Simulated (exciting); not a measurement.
## TeAs: equation of state with PBEsol

TeAs:

```xyz
2
Lattice="0.0000 2.9677 2.9677 2.9677 0.0000 2.9677 2.9677 2.9677 0.0000" Properties=species:S:1:pos:R:3 pbc="T T T"
Te    2.9677    2.9677    2.9677
As    0.0000    0.0000    0.0000
```

The cell comes from a database or a generator and needn't be the stable form of this composition.

```yaml
Program: exciting sodium
Task: equation of state
Functional: PBEsol
Potentials_or_basis: all-electron LAPW+lo, shipped species files, valence relativity iora*
rgkmax: 9
k_mesh: 8 × 8 × 8
Occupations: fermi-dirac, width 0.05 eV
Spin: no spin polarisation
gmaxvr_cutoff_of_density_and_potential: 14 1/bohr
lmaxapw_and_lmaxmat: 10
lmaxvr: 8
nempty: 10
Valence_relativity: iora*
Muffin-tin_radii: Te 2.3, As 2.0 bohr
```

```
Equilibrium volume                      : 25.04 Å³/atom
Bulk modulus                            : 72 GPa
Pressure derivative of the bulk modulus : 4.4 (rough: it moves with the points fitted)
```

Energy against volume, from the lowest point:
| volume (Å³/atom) | energy (meV/atom) |
| --- | --- |
| 24.568 | 1.89 |
| 25.091 | 0.00 |
| 25.614 | 2.63 |
| 26.136 | 9.99 |
| 26.659 | 21.07 |
| 27.182 | 35.44 |
| 27.705 | 53.13 |

The run has no spin-orbit coupling, so splittings on Te are missing.
